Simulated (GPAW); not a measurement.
Sn3Se:

```
CELL_PARAMETERS angstrom
4.74188 0.00000 0.00000
0.00000 4.74188 0.00000
0.00000 0.00000 4.74188
ATOMIC_POSITIONS crystal
Sn 0.50000 0.50000 0.00000
Sn 0.50000 0.00000 0.50000
Sn 0.00000 0.50000 0.50000
Se 0.00000 0.00000 0.00000
```

The cell comes from a database or a generator and needn't be the stable form of this composition.

| Quantity | Value |
| --- | --- |
| Program | GPAW 26.7.0 |
| Task | relaxation of cell and atoms |
| Functional | PBEsol |
| Dispersion | D4 |
| Potentials or basis | PAW data sets generated in the run's folder for this functional |
| Cutoff | 600 eV |
| Basis | pw |
| k mesh | 6 × 6 × 6 |
| Occupations | fermi-dirac, width 0.05 eV |
| Spin | no spin polarisation |

At the start: pressure -4.3 GPa; volume 26.66 Å³/atom.

**Question.** How do energy, volume and symmetry change on relaxing?

**Answer.** Over 4 steps the energy falls by 31.5 meV/atom and the volume is 24.42 Å³/atom (-8.4 %); space group Pm-3m (No. 221, to 0.05 Å).

Step by step:
```csv
step,energy change (eV),largest force (eV/Å),pressure (GPa),volume (Å³)
1,0.0000,0.0000,-4.26,106.62
2,-0.0206,0.0000,-3.95,105.82
3,-0.1249,0.0000,0.42,96.94
4,-0.1259,0.0000,-0.03,97.69
```

Final structure:
```xyz
4
Lattice="4.6056 0.0000 0.0000 0.0000 4.6056 0.0000 0.0000 0.0000 4.6056" Properties=species:S:1:pos:R:3 pbc="T T T"
Sn    2.3028    2.3028    0.0000
Sn    2.3028    0.0000    2.3028
Sn    0.0000    2.3028    2.3028
Se    0.0000    0.0000    0.0000
```

Caveat: the real-space grid changes only in steps as the cell moves; pairwise dispersion overbinds metals, which lowers pressure and volume.

The PBEsol+D4 cell relaxation behind this (4 atoms in its input) needed 3.2 min of wall time on one thread of Arm Neoverse V1. The host was shared with other jobs.
